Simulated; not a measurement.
**Re: response to strain**

Re is deformed so: zz strain of -3 %. What stress and forces result, by LAPW, PAW and all-electron datasets made for the crystal?

Program: an electronic-structure code. Level of theory: DFT PBE, scalar-relativistic. These are calculated values, not measurements.

## 1. Starting point

It takes space group R-3m (No. 166, trigonal). The conventional cell has a = 2.768 Å, b = 2.768 Å, c = 20.096 Å, α = 90.00°, β = 90.00°, γ = 120.00°. Re (site symmetry -3m) is surrounded by 12 Re at 2.75 to 2.77 Å. Re (site symmetry 3m) is surrounded by 12 Re at 2.74 to 2.77 Å.

As a file:

```cif
data_structure
_symmetry_space_group_name_H-M 'P 1'
_symmetry_Int_Tables_number 1
_cell_length_a 6.8866
_cell_length_b 6.8866
_cell_length_c 6.8866
_cell_angle_alpha 23.186
_cell_angle_beta 23.186
_cell_angle_gamma 23.186
_cell_volume 44.44
loop_
_atom_site_label
_atom_site_type_symbol
_atom_site_fract_x
_atom_site_fract_y
_atom_site_fract_z
_atom_site_occupancy
Re1 Re 0.00000 0.00000 0.00000 1
Re2 Re 0.22217 0.22217 0.22217 1
Re3 Re 0.77783 0.77783 0.77783 1
```

Atoms are numbered in the order of the input: Re1, Re2, Re3.

## 2. After the deformation

Space group R-3m before, R-3m after.

## 3. Full-potential LAPW

File input.yaml:

```yaml
crystal:
  lattice:
    - [1.3839231524, 0.7990084046, 6.4976498458]
    - [-1.3839231524, 0.7990084046, 6.4976498458]
    - [0.0, -1.5980168092, 6.4976498458]
  atoms:
    - { symbol: Re, position: [0.0, 0.0, 0.0] }
    - { symbol: Re, position: [0.22217388, 0.22217388, 0.22217388] }
    - { symbol: Re, position: [0.77782612, 0.77782612, 0.77782612] }
kpoints:
  mp_grid: { grid: [15, 15, 15] }
  band_path:
    path:
      - [0.0, 0.0, 0.0]
      - [0.5, 0.5, 0.5]
      - [0.8232524444, 0.1767475556, 0.5]
      - [0.5, -0.1767475556, 0.1767475556]
      - [0.5, 0.0, 0.0]
      - [0.0, 0.0, 0.0]
      - [0.3383737778, -0.3383737778, 0.0]
      - [0.6616262222, 0.0, 0.3383737778]
      - [0.5, 0.0, 0.5]
    npoints: 5
scf:
  occupations: { method: fermi_dirac, width: 0.05 }
hamiltonian:
  xc: pbe
  pseudopotentials: { kind: all_electron, lapw: { basis_error: 0.0005 } }
output:
  forces: true
  stress: true
  eigenvalues: true
```

Run with:

```sh
dft run input.yaml --threads 1 --pin off --max-ram 6144MiB --backend cpu --events-out ev --progress --plain --runs-dir out
```

The log of the run, cut to the lines that bear on the results:

```text
LAPW: plane waves up to 9.137 Å⁻¹, error target 5.0e-4 eV per atom; small_component_spin mean_spin; Re in spheres of 1.345 Å, 45 of its electrons in bands, Dirac shells []
[...]
Pseudopotentials: kind: all_electron
Pseudopotential: Re, LAPW, valence charge 45, Koelling and Harmon's equation, gaussian nucleus
Functional definition: PBE
[...]
Crystal: 3 atoms, lattice volume = 43.109 Å³
Basis set: ecut = 318.0944145383958 eV, 541 PW (Γ), FFT grids on a1−a3, a2−a3, a3, exchange–correlation at level 2
Bands: 81, of which v1, the nominal top of the filled ones, is band 68 counted from 1 (67 counted from 0)
Symmetry: 12 space group operations
Space group: R-3m (ITA 166), of the structure as read, at distance tolerance 3.5e-5 Å
k-points: 344 of 3375
[...]
SCF iter   1: F=—  HF=-1362459.273013 eV  |F-HF|=—  |Δ(HF+E_count)|=         —  Δρ=3.20e-2  dr2=2.66e-1  ethr=1.97e-4  ⟨swp⟩=3.0  Hψ=169435  notcnv=0
[...]
the basis was enlarged: its passes take 898.4 KiB over the memory plan, 1 of 1 planned eigensolver slots
[...]
SCF iter  12: F=-1362458.743414 eV  HF=-1362458.743414 eV  |F-HF|=1.96e-8  |Δ(HF+E_count)|=   1.35e-8  Δρ=2.77e-6  dr2=1.13e-8  ethr=1.39e-10  ⟨swp⟩=2.0  Hψ=81919  notcnv=0
[...]
NSCF: frozen V_eff on 41 k-points
SCF converged after 12 iterations
Free energy (F): -1362458.743414 eV
[...]
E sigma→0 (E₀):  -1362458.734362 eV
Entropy (-TS):   -0.018103 eV (-6.034 meV/atom)
Fermi energy:    31.718560 eV
[...]
--- Forces (eV/Å), atoms counted from 1 ---
  atom   1  Re     0.00000000     0.00000000     0.00000000
  atom   2  Re     0.00000000    -0.00000000     0.04233141
  atom   3  Re     0.00000000     0.00000000    -0.04233141
[...]
--- Stress (GPa, compression-positive) ---
       11.492279       0.000000      -0.000000
        0.000000      11.492279      -0.000000
        0.000000      -0.000000      26.239115
  P = ⅓ Tr σ = 16.4079 GPa (164.079 kbar)
--- Band table (eV; the first three rows and the last of 344) ---
[...]
```

Run time: 10 min. Hardware: 1 thread of Arm Neoverse V2, shared host; peak memory 2.7 GiB.

In short: pressure 16.41 GPa; no gap; largest force 0.042 eV/Å.

## 4. PAW on the default files

File input.yaml:

```yaml
crystal:
  lattice:
    - [1.3839231524, 0.7990084046, 6.4976498458]
    - [-1.3839231524, 0.7990084046, 6.4976498458]
    - [0.0, -1.5980168092, 6.4976498458]
  atoms:
    - { symbol: Re, position: [0.0, 0.0, 0.0] }
    - { symbol: Re, position: [0.22217388, 0.22217388, 0.22217388] }
    - { symbol: Re, position: [0.77782612, 0.77782612, 0.77782612] }
kpoints:
  mp_grid: { grid: [15, 15, 15] }
scf:
  occupations: { method: fermi_dirac, width: 0.05 }
hamiltonian:
  xc: pbe
  pseudopotentials: { kind: paw }
output:
  forces: true
  stress: true
  eigenvalues: true
  efg: { contact_densities: true }
```

Run with:

```sh
dft run input.yaml --threads 1 --pin off --max-ram 6144MiB --backend cpu --events-out ev --progress --plain --runs-dir out
```

The log of the run, cut to the lines that bear on the results:

```text
[...]
Re: output.efg is read without spin–orbit coupling, which moves field gradients at and beside such atoms by some per cent and up to a factor of two; PAW files take it under magnetization.noncollinear and magnetization.spin_orbit
[...]
Pseudopotentials: kind: paw
Pseudopotential: Re, paw, valence charge 15, recommended cutoff 420 eV (normal)
[... 1 set-up line as earlier in the session ...]
[...]
Crystal: 3 atoms, lattice volume = 43.109 Å³
Basis set: ecut = 420 eV, 849 PW (Γ), FFT grids on a1−a3, a2−a3, a3, exchange–correlation on 40×40×90 points (8 copies of the dense FFT grid, shifted against one another)
Bands: 27, of which v1, the nominal top of the filled ones, is band 23 counted from 1 (22 counted from 0)
[... 2 set-up lines as earlier in the session ...]
k-points: 344 of 3375
[...]
  atom   1  Re     0.00000000    -0.00000000    -0.00000000
  atom   2  Re     0.00000000    -0.00000000     0.04138255
  atom   3  Re     0.00000000     0.00000000    -0.04138255
[...]
--- Stress (GPa, compression-positive) ---
       11.427574       0.000000       0.000000
        0.000000      11.427574       0.000000
        0.000000       0.000000      26.169908
  P = ⅓ Tr σ = 16.3417 GPa (163.417 kbar)
--- PAW observables at the nuclei: V_zz in 10²¹ V/m², potentials from the cell's mean, atoms counted from 1 ---
  atom   1  Re V_zz =   -13.697420   η = 0.0000   by run symmetry: allowed
            electrostatic potential = -15145.054533 V   contact ρ = 9543554.085842 e/Å³
  atom   2  Re V_zz =    -6.270333   η = 0.0000   by run symmetry: allowed
            electrostatic potential = -15145.148334 V   contact ρ = 9543549.863341 e/Å³
  atom   3  Re V_zz =    -6.270333   η = 0.0000   by run symmetry: allowed
            electrostatic potential = -15145.148334 V   contact ρ = 9543549.863341 e/Å³
--- Band table (eV; the first three rows and the last of 344) ---
[...]
```

It took 18 s on 1 thread of Arm Neoverse V2, shared host; peak memory 0.56 GiB.

In short: pressure 16.34 GPa; no gap; largest force 0.041 eV/Å; Vzz Re1 -13.70 (η = 0.00), Re2 -6.27 (η = 0.00) (10²¹ V/m²).

## 5. Datasets made for this crystal

Changes to input.yaml since step 4:

```diff
@@ -15,3 +15,3 @@
   xc: pbe
-  pseudopotentials: { kind: paw }
+  pseudopotentials: { kind: all_electron, datasets: crystal }
 output:
```

Run with:

```sh
dft run input.yaml --threads 1 --pin off --max-ram 6144MiB --backend cpu --events-out ev --progress --plain --runs-dir out
```

The log of the run, cut to the lines that bear on the results:

```text
[...]
band count auto-derived: 31 (N_el = 45.0; filled up to band 23; 27 by the electrons, moments and atoms)
Re: output.efg is read without spin–orbit coupling, which moves field gradients at and beside such atoms by some per cent and up to a factor of two; PAW files take it under magnetization.noncollinear and magnetization.spin_orbit
[...]
[... 1 set-up line as earlier in the session ...]
Pseudopotential: Re, paw, valence charge 29, recommended cutoff 280 eV (normal), Koelling and Harmon's equation, gaussian nucleus
[... 1 set-up line as earlier in the session ...]
[...]
Crystal: 3 atoms, lattice volume = 43.109 Å³
Basis set: ecut = 280 eV, 455 PW (Γ), FFT grids on a1−a3, a2−a3, a3, exchange–correlation on 32×32×80 points (8 copies of the dense FFT grid, shifted against one another)
Bands: 31, of which v1, the nominal top of the filled ones, is band 23 counted from 1 (22 counted from 0)
[...]
  atom   2  Re     0.00000000    -0.00000000     0.04215814
  atom   3  Re     0.00000000     0.00000000    -0.04215814
[...]
--- Stress (GPa, compression-positive) ---
       11.493735       0.000000      -0.000000
        0.000000      11.493735      -0.000000
        0.000000      -0.000000      26.241642
  P = ⅓ Tr σ = 16.4097 GPa (164.097 kbar)
  It holds what live shells' own plane waves past their cutoff add
--- PAW observables at the nuclei: V_zz in 10²¹ V/m², potentials from the cell's mean, atoms counted from 1 ---
  atom   1  Re V_zz =   -13.507825   η = 0.0000   by run symmetry: allowed
            electrostatic potential = -15144.893003 V   contact ρ = 9538660.124938 e/Å³
  atom   2  Re V_zz =    -6.147071   η = 0.0000   by run symmetry: allowed
            electrostatic potential = -15144.992361 V   contact ρ = 9538655.879882 e/Å³
  atom   3  Re V_zz =    -6.147071   η = 0.0000   by run symmetry: allowed
            electrostatic potential = -15144.992361 V   contact ρ = 9538655.879882 e/Å³
--- Band table (eV; the first three rows and the last of 344) ---
[...]
```

It took 4.2 min on 1 thread of Arm Neoverse V2, shared host; peak memory 3.2 GiB.

In short: pressure 16.41 GPa; no gap; largest force 0.042 eV/Å; Vzz Re1 -13.51 (η = 0.00), Re2 -6.15 (η = 0.00) (10²¹ V/m²).

## 6. Stress and forces compared

Stress (GPa, compression positive):

| method | xx | yy | zz | yz | xz | xy |
| --- | --- | --- | --- | --- | --- | --- |
| LAPW | 11.49 | 11.49 | 26.24 | 0.00 | 0.00 | 0.00 |
| PAW | 11.43 | 11.43 | 26.17 | 0.00 | 0.00 | 0.00 |
| crystal datasets | 11.49 | 11.49 | 26.24 | 0.00 | 0.00 | 0.00 |

Forces (eV/Å):

| atom | LAPW x | LAPW y | LAPW z | PAW x | PAW y | PAW z | crystal datasets x | crystal datasets y | crystal datasets z |
| --- | --- | --- | --- | --- | --- | --- | --- | --- | --- |
| Re1 | 0.000 | 0.000 | 0.000 | 0.000 | 0.000 | 0.000 | 0.000 | 0.000 | 0.000 |
| Re2 | 0.000 | 0.000 | 0.042 | 0.000 | 0.000 | 0.041 | 0.000 | 0.000 | 0.042 |
| Re3 | 0.000 | 0.000 | -0.042 | 0.000 | 0.000 | -0.041 | 0.000 | 0.000 | -0.042 |

```
          method  pressure (GPa)  largest force (eV/Å)  Vzz Re1 (10²¹ V/m²)  Vzz Re2 (10²¹ V/m²)  SCF cycles, all passes
            LAPW           16.41                 0.042                    –                    –                      12
             PAW           16.34                 0.041               -13.70                -6.27                       6
crystal datasets           16.41                 0.042               -13.51                -6.15                      10
```

## 7. Outcome

| quantity | value |
| --- | --- |
| pressure | LAPW 16.41, PAW 16.34, crystal datasets 16.41 GPa |
| largest shear or deviatoric stress (LAPW) | 9.83 GPa |

In words: The largest part of the stress beyond the pressure is 9.83 GPa in size, in the zz component; the atoms are carried along and not relaxed. No run of the undeformed cell stands beside it, so the pressure holds what the given cell had before the change. PAW: stress within 0.07 GPa of LAPW, forces within 1 meV/Å. Crystal datasets: stress within 0.01 GPa of LAPW, forces within 1 meV/Å. Spin-orbit coupling is left out, though the cell holds Re; in elements this heavy it can shift bands and gaps by tenths of an eV.
